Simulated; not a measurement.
# Ca: biaxial against axial strain

The task, for Ca: strain the cell in the xy plane and along z independently.

The COD cell was measured well above room temperature, so it is larger than a cold one.

Computed with an electronic-structure code (DFT r2SCAN, scalar-relativistic, plane waves, PAW, unless a step's input says otherwise).

**1. The structure to begin with**

Symmetry: Im-3m, No. 229, cubic system. The conventional cell has a = 4.480 Å, b = 4.480 Å, c = 4.480 Å, α = 90.00°, β = 90.00°, γ = 90.00°. Ca (site symmetry m-3m) has 8 Ca at 3.88 Å in its first shell of neighbours.

As a file:

```
CELL_PARAMETERS angstrom
-2.24000 2.24000 2.24000
2.24000 -2.24000 2.24000
2.24000 2.24000 -2.24000
ATOMIC_POSITIONS crystal
Ca 0.00000 0.00000 0.00000
```

The cell is taken as given, not relaxed at this level.

**2. Zero of energy**

Reference values: F = -1821.6631 eV; pressure -0.63 GPa; largest force 0.000 eV/Å; gap on the mesh none (metal). It was computed beforehand with the settings of the runs below.

**3. The scan: biaxial against axial strain**

The cell is strained by p along both x and y and by q along z, with fractional coordinates fixed.

**4. At p = -0.050, q = -0.050**

Input file input.yaml:

```yaml
crystal:
  lattice:
    - [-2.128, 2.128, 2.128]
    - [2.128, -2.128, 2.128]
    - [2.128, 2.128, -2.128]
  atoms:
    - { symbol: Ca, position: [0.0, 0.0, 0.0] }
basis:
  ecutwfc: 500
kpoints:
  mp_grid: { grid: [16, 16, 16] }
hamiltonian:
  xc: r2scan
scf:
  occupations: { method: gaussian, width: 0.15 }
output:
  forces: true
  stress: true
  eigenvalues: true
```

Command:

```console
$ dft run input.yaml --threads 1 --pin off --max-ram 2560MiB --backend cpu --events-out ev --progress --plain --runs-dir out
```

Log, shortened:

```text
Warning: RAYON_NUM_THREADS=1 ignored (pool sized by the plan → 1); use --threads N
[...]
Pseudopotentials: kind: paw
Pseudopotential: Ca, paw, valence charge 10, recommended cutoff 500 eV (meta_gga), Ca.paw
Functional definition: r2SCAN
[...]
Crystal: 1 atoms, lattice volume = 38.546 Å³
Basis set: ecut = 500 eV, 959 PW (Γ), exchange–correlation on 108×108×108 points (64 copies of the dense FFT grid, shifted against one another)
Bands: 9, of which v1, the nominal top of the filled ones, is band 5 counted from 1 (4 counted from 0)
Symmetry: 48 space group operations
Space group: Im-3m (ITA 229), of the structure as read, at distance tolerance 3.4e-5 Å
k-points: 145 of 4096
[...]
SCF iter   6: F=-1821.633560 eV  HF=-1821.633560 eV  |F-HF|=1.60e-8  |Δ(HF+E_count)|=   5.21e-7  Δρ=5.96e-6  dr2=1.23e-8  dr2_τ=1.44e-9  ethr=1.00e-9  ⟨swp⟩=5.1  Hψ=6896  notcnv=0
[...]
SCF converged after 6 iterations
Free energy (F): -1821.633560 eV
[...]
E sigma→0 (E₀):  -1821.625295 eV
Entropy (-TS):   -0.016530 eV (-16.530 meV/atom)
Fermi energy:    5.684433 eV
[...]
--- Forces (eV/Å), atoms counted from 1 ---
  atom   1  Ca     0.00000000    -0.00000000    -0.00000000
[...]
--- Stress (GPa, compression-positive) ---
        2.369529      -0.000000      -0.000000
       -0.000000       2.369529      -0.000000
       -0.000000       0.000000       2.369529
  P = ⅓ Tr σ = 2.3695 GPa (23.695 kbar)
--- Band table (eV; the first three rows and the last of 145) ---
  k-point 0: bands = ["-37.9349", "-17.9440", "-17.9440", "-17.9440", "1.1887", "8.4821", "8.4821", "8.4821", "9.6676"]
[...]
```

It took 7.3 s on 1 thread of Arm Neoverse V1, shared host; peak memory 0.4 GiB.

**5. Point p = -0.050, q = 0.000**

Changes to input.yaml since step 4:

```diff
@@ -2,5 +2,5 @@
   lattice:
-    - [-2.128, 2.128, 2.128]
-    - [2.128, -2.128, 2.128]
-    - [2.128, 2.128, -2.128]
+    - [-2.128, 2.128, 2.24]
+    - [2.128, -2.128, 2.24]
+    - [2.128, 2.128, -2.24]
   atoms:
```

Command:

```console
$ dft run input.yaml --threads 1 --pin off --max-ram 2560MiB --backend cpu --events-out ev --progress --plain --runs-dir out
```

Log, shortened:

```text
[...]
SCF converged after 6 iterations
Free energy (F): -1821.656935 eV
[...]
E sigma→0 (E₀):  -1821.649215 eV
Entropy (-TS):   -0.015441 eV (-15.441 meV/atom)
Fermi energy:    5.299306 eV
[...]
--- Forces (eV/Å), atoms counted from 1 ---
  atom   1  Ca     0.00000000    -0.00000000     0.00000000
[...]
--- Stress (GPa, compression-positive) ---
        1.175039      -0.000000      -0.000000
       -0.000000       1.175039      -0.000000
       -0.000000       0.000000       1.341008
  P = ⅓ Tr σ = 1.2304 GPa (12.304 kbar)
--- Band table (eV; the first three rows and the last of 349) ---
  k-point 0: bands = ["-38.4463", "-18.4664", "-18.4664", "-18.4577", "0.8976", "7.9481", "7.9481", "8.1904", "8.9890"]
[...]
```

Run time: 17 s. Hardware: 1 thread of Arm Neoverse V1, shared host; peak memory 0.53 GiB.

**6. At p = -0.050, q = 0.050**

Changes to input.yaml since step 5:

```diff
@@ -2,5 +2,5 @@
   lattice:
-    - [-2.128, 2.128, 2.24]
-    - [2.128, -2.128, 2.24]
-    - [2.128, 2.128, -2.24]
+    - [-2.128, 2.128, 2.352]
+    - [2.128, -2.128, 2.352]
+    - [2.128, 2.128, -2.352]
   atoms:
@@ -19 +19,5 @@
   eigenvalues: true
+  write_density: true
+  write_potential: true
+  elf: true
+  volumetric_format: npy
```

Command:

```console
$ dft run input.yaml --threads 1 --pin off --max-ram 2560MiB --backend cpu --events-out ev --progress --plain --runs-dir out
```

Log, shortened:

```text
[...]
SCF converged after 6 iterations
Free energy (F): -1821.667892 eV
[...]
E sigma→0 (E₀):  -1821.660994 eV
Entropy (-TS):   -0.013796 eV (-13.796 meV/atom)
Fermi energy:    4.945408 eV
[...]
--- Forces (eV/Å), atoms counted from 1 ---
  atom   1  Ca    -0.00000000    -0.00000000    -0.00000000
[...]
--- Stress (GPa, compression-positive) ---
        0.159371      -0.000000      -0.000000
       -0.000000       0.159371       0.000000
       -0.000000       0.000000       0.409325
  P = ⅓ Tr σ = 0.2427 GPa (2.427 kbar)
--- Band table (eV; the first three rows and the last of 349) ---
  k-point 0: bands = ["-38.9139", "-18.9407", "-18.9407", "-18.9309", "0.6394", "7.4863", "7.4863", "7.9202", "8.3751"]
[...]
```

Run time: 23 s. Hardware: 1 thread of Arm Neoverse V1, shared host; peak memory 0.53 GiB.

The maps below are laid out on this run's own conventional cell (a, b, c = 4.256, 4.256, 4.704 Å).

Density in a lattice plane of the grid's cell (edges 4.26 and 4.70 Å, at 0.000 of the third edge), which holds Ca.

Ten even steps from '0' (0.05 e/Å³) to '9' (6.84 e/Å³):
```
9863100000000000001368
6532000000000000000235
2210000000000000000012
0000000000000000000000
0000000000000000000000
0000000000000000000000
0000000000000000000000
0000000000000000000000
0000000000000000000000
0000000000000000000000
0000000000000000000000
0000000000000000000000
0000000000000000000000
0000000000000000000000
0000000000000000000000
0000000000000000000000
2210000000000000000012
6532000000000000000235
9863100000000000001368
9974100000000000001479
```
Columns run along the first of these edges and rows up along the second, over one cell in 22 and 20 even steps from the bottom left corner. Atoms in the plane (fractional): Ca at (0.00, 0.00).

ELF in the same plane.

Ten even steps from '0' (0.04) to '9' (0.86):
```
9999840003565300048999
9999620014565410026999
9986300025666520003689
6531000145666541000135
0000001356666653100000
0000124566666665421000
2233456666666666654332
5566677666666666766665
7777777766666667777777
7777777766666667777777
7777777766666667777777
5566667666666666776665
2233456666666666654332
0000124566666665421000
0000001356666653100000
6531000145666541000135
9986300025666520003689
9999620014565410026999
9999840003565300048999
8899950003565300059998
```
Columns run along the first of these edges and rows up along the second, over one cell in 22 and 20 even steps from the bottom left corner. Atoms in the plane (fractional): Ca at (0.00, 0.00).

Both are smooth fields of the valence electrons: close to the nuclei they are not physical.

The highest ELF values outside the cores: 0.70 between the atoms, 2.4 Å from Ca.

**7. At p = 0.000, q = -0.050**

Input file input.yaml:

```yaml
crystal:
  lattice:
    - [-2.24, 2.24, 2.128]
    - [2.24, -2.24, 2.128]
    - [2.24, 2.24, -2.128]
  atoms:
    - { symbol: Ca, position: [0.0, 0.0, 0.0] }
basis:
  ecutwfc: 500
kpoints:
  mp_grid: { grid: [16, 16, 16] }
hamiltonian:
  xc: r2scan
scf:
  occupations: { method: gaussian, width: 0.15 }
output:
  forces: true
  stress: true
  eigenvalues: true
```

Command:

```console
$ dft run input.yaml --threads 1 --pin off --max-ram 2560MiB --backend cpu --events-out ev --progress --plain --runs-dir out
```

Log, shortened:

```text
Warning: RAYON_NUM_THREADS=1 ignored (pool sized by the plan → 1); use --threads N
[...]
[... 3 set-up lines as earlier in the session ...]
[...]
Crystal: 1 atoms, lattice volume = 42.710 Å³
Basis set: ecut = 500 eV, 1075 PW (Γ), exchange–correlation on 120×120×120 points (64 copies of the dense FFT grid, shifted against one another)
[...]
Fermi energy:    4.936377 eV
[...]
--- Forces (eV/Å), atoms counted from 1 ---
  atom   1  Ca    -0.00000000    -0.00000000    -0.00000000
[...]
--- Stress (GPa, compression-positive) ---
        0.190121       0.000000       0.000000
        0.000000       0.190121      -0.000000
        0.000000       0.000000       0.297146
  P = ⅓ Tr σ = 0.2258 GPa (2.258 kbar)
--- Band table (eV; the first three rows and the last of 349) ---
  k-point 0: bands = ["-38.9384", "-18.9666", "-18.9595", "-18.9595", "0.6268", "7.4187", "7.6703", "7.6704", "8.4936"]
[...]
```

Wall time 18 s (1 thread of Arm Neoverse V1, shared host); peak memory 0.53 GiB.

**8. At p = 0.000, q = 0.050**

Changes to input.yaml since step 7:

```diff
@@ -2,5 +2,5 @@
   lattice:
-    - [-2.24, 2.24, 2.128]
-    - [2.24, -2.24, 2.128]
-    - [2.24, 2.24, -2.128]
+    - [-2.24, 2.24, 2.352]
+    - [2.24, -2.24, 2.352]
+    - [2.24, 2.24, -2.352]
   atoms:
```

Command:

```console
$ dft run input.yaml --threads 1 --pin off --max-ram 2560MiB --backend cpu --events-out ev --progress --plain --runs-dir out
```

Log, shortened:

```text
Warning: RAYON_NUM_THREADS=1 ignored (pool sized by the plan → 1); use --threads N
[...]
[... 3 set-up lines as earlier in the session ...]
[...]
Crystal: 1 atoms, lattice volume = 47.206 Å³
Basis set: ecut = 500 eV, 1213 PW (Γ), exchange–correlation on 120×120×120 points (64 copies of the dense FFT grid, shifted against one another)
[...]
Fermi energy:    4.269482 eV
[...]
--- Forces (eV/Å), atoms counted from 1 ---
  atom   1  Ca     0.00000000     0.00000000    -0.00000000
[...]
--- Stress (GPa, compression-positive) ---
       -1.358108       0.000000       0.000000
        0.000000      -1.358108       0.000000
        0.000000       0.000000      -1.327842
  P = ⅓ Tr σ = -1.3480 GPa (-13.480 kbar)
--- Band table (eV; the first three rows and the last of 349) ---
  k-point 0: bands = ["-39.8520", "-19.8843", "-19.8843", "-19.8814", "0.1498", "6.7041", "6.7041", "6.9051", "7.6156"]
[...]
```

It took 19 s on 1 thread of Arm Neoverse V1, shared host; peak memory 0.55 GiB.

**9. Point p = 0.050, q = -0.050**

Changes to input.yaml since step 8:

```diff
@@ -2,5 +2,5 @@
   lattice:
-    - [-2.24, 2.24, 2.352]
-    - [2.24, -2.24, 2.352]
-    - [2.24, 2.24, -2.352]
+    - [-2.352, 2.352, 2.128]
+    - [2.352, -2.352, 2.128]
+    - [2.352, 2.352, -2.128]
   atoms:
```

Command:

```console
$ dft run input.yaml --threads 1 --pin off --max-ram 2560MiB --backend cpu --events-out ev --progress --plain --runs-dir out
```

Log, shortened:

```text
[...]
SCF converged after 6 iterations
Free energy (F): -1821.646484 eV
[...]
E sigma→0 (E₀):  -1821.639398 eV
Entropy (-TS):   -0.014171 eV (-14.171 meV/atom)
Fermi energy:    4.290600 eV
[...]
--- Forces (eV/Å), atoms counted from 1 ---
  atom   1  Ca    -0.00000000     0.00000000     0.00000000
[...]
--- Stress (GPa, compression-positive) ---
       -1.489758       0.000000       0.000000
        0.000000      -1.489758       0.000000
        0.000000      -0.000000      -0.979427
  P = ⅓ Tr σ = -1.3196 GPa (-13.196 kbar)
--- Band table (eV; the first three rows and the last of 349) ---
  k-point 0: bands = ["-39.8264", "-19.8620", "-19.8559", "-19.8559", "0.1603", "6.5039", "6.9670", "6.9670", "7.4590"]
[...]
```

Wall time 21 s (1 thread of Arm Neoverse V1, shared host); peak memory 0.55 GiB.

**10. p = 0.050, q = 0.000**

Changes to input.yaml since step 9:

```diff
@@ -2,5 +2,5 @@
   lattice:
-    - [-2.352, 2.352, 2.128]
-    - [2.352, -2.352, 2.128]
-    - [2.352, 2.352, -2.128]
+    - [-2.352, 2.352, 2.24]
+    - [2.352, -2.352, 2.24]
+    - [2.352, 2.352, -2.24]
   atoms:
@@ -19 +19,5 @@
   eigenvalues: true
+  write_density: true
+  write_potential: true
+  elf: true
+  volumetric_format: npy
```

Command:

```console
$ dft run input.yaml --threads 1 --pin off --max-ram 2560MiB --backend cpu --events-out ev --progress --plain --runs-dir out
```

Log, shortened:

```text
[...]
SCF converged after 6 iterations
Free energy (F): -1821.624222 eV
[...]
E sigma→0 (E₀):  -1821.616911 eV
Entropy (-TS):   -0.014622 eV (-14.622 meV/atom)
Fermi energy:    3.967880 eV
[...]
--- Forces (eV/Å), atoms counted from 1 ---
  atom   1  Ca     0.00000000    -0.00000000     0.00000000
[...]
--- Stress (GPa, compression-positive) ---
       -1.985424      -0.000000       0.000000
       -0.000000      -1.985424       0.000000
        0.000000       0.000000      -1.843661
  P = ⅓ Tr σ = -1.9382 GPa (-19.382 kbar)
--- Band table (eV; the first three rows and the last of 349) ---
  k-point 0: bands = ["-40.2755", "-20.3102", "-20.3085", "-20.3085", "-0.0607", "6.2575", "6.4645", "6.4645", "7.1926"]
[...]
```

It took 28 s on 1 thread of Arm Neoverse V1, shared host; peak memory 0.56 GiB.

The maps below are laid out on this run's own conventional cell (a, b, c = 4.704, 4.704, 4.480 Å).

Density in a lattice plane of the grid's cell (edges 4.70 and 4.48 Å, at 0.000 of the third edge), which holds Ca.

Ten even steps from '0' (0.04 e/Å³) to '9' (6.83 e/Å³):
```
986310000000000000001368
654200000000000000000245
321000000000000000000012
000000000000000000000000
000000000000000000000000
000000000000000000000000
000000000000000000000000
000000000000000000000000
000000000000000000000000
000000000000000000000000
000000000000000000000000
000000000000000000000000
000000000000000000000000
000000000000000000000000
000000000000000000000000
000000000000000000000000
321000000000000000000012
654200000000000000000245
986310000000000000001368
997410000000000000001479
```
Columns run along the first of these edges and rows up along the second, over one cell in 24 and 20 even steps from the bottom left corner. Atoms in the plane (fractional): Ca at (0.00, 0.00).

ELF in the same plane.

Ten even steps from ' ' (0.04) to '@' (0.86):
```
@@@@@@@@%%==      --++******++--      ==%%@@@@@@
@@@@@@@@##::    ..==++******++==..    ::##@@@@@@
@@@@@@##--      ::==****##****==::      --##@@@@
##**++::      ..--++****##****++--..      ::++**
....        ..--++****######****++--..        ..
          ..--++****##########****++--..        
  ......::==++******##########******++==::......
----====++********##********************++====--
++++**********####**************####**********++
**********########**************########********
++++**********####**************####**********++
----====++********************##********++====--
  ......::==++******##########******++==::......
          ..--++****##########****++--..        
....        ..--++****######****++--..        ..
##**++::      ..--++****##****++--..      ::++**
@@@@@@##--      ::==****##****==::      --##@@@@
@@@@@@@@##::    ..==++******++==..    ::##@@@@@@
@@@@@@@@%%==      --++******++--      ==%%@@@@@@
%%%%@@@@@@++      --++******++--      ++@@@@@@%%
```
Columns run along the first of these edges and rows up along the second, over one cell in 24 and 20 even steps from the bottom left corner. Atoms in the plane (fractional): Ca at (0.00, 0.00).

Both are smooth fields of the valence electrons: close to the nuclei they are not physical.

Maxima of ELF outside the ion cores: 0.63 between the atoms, 2.6 Å from Ca.

**11. p = 0.050, q = 0.050**

Input file input.yaml:

```yaml
crystal:
  lattice:
    - [-2.352, 2.352, 2.352]
    - [2.352, -2.352, 2.352]
    - [2.352, 2.352, -2.352]
  atoms:
    - { symbol: Ca, position: [0.0, 0.0, 0.0] }
basis:
  ecutwfc: 500
kpoints:
  mp_grid: { grid: [16, 16, 16] }
hamiltonian:
  xc: r2scan
scf:
  occupations: { method: gaussian, width: 0.15 }
output:
  forces: true
  stress: true
  eigenvalues: true
```

Command:

```console
$ dft run input.yaml --threads 1 --pin off --max-ram 2560MiB --backend cpu --events-out ev --progress --plain --runs-dir out
```

Log, shortened:

```text
[...]
SCF converged after 6 iterations
Free energy (F): -1821.590891 eV
[...]
E sigma→0 (E₀):  -1821.583692 eV
Entropy (-TS):   -0.014398 eV (-14.398 meV/atom)
Fermi energy:    3.677467 eV
[...]
--- Forces (eV/Å), atoms counted from 1 ---
  atom   1  Ca    -0.00000000    -0.00000000     0.00000000
[...]
--- Stress (GPa, compression-positive) ---
       -2.426553       0.000000      -0.000000
       -0.000000      -2.426553      -0.000000
        0.000000      -0.000000      -2.426553
  P = ⅓ Tr σ = -2.4266 GPa (-24.266 kbar)
--- Band table (eV; the first three rows and the last of 145) ---
  k-point 0: bands = ["-40.6868", "-20.7217", "-20.7217", "-20.7217", "-0.2581", "6.0267", "6.0267", "6.0267", "6.9140"]
[...]
```

Wall time 10 s (1 thread of Arm Neoverse V1, shared host); peak memory 0.46 GiB.

[end of part 1 of 3]
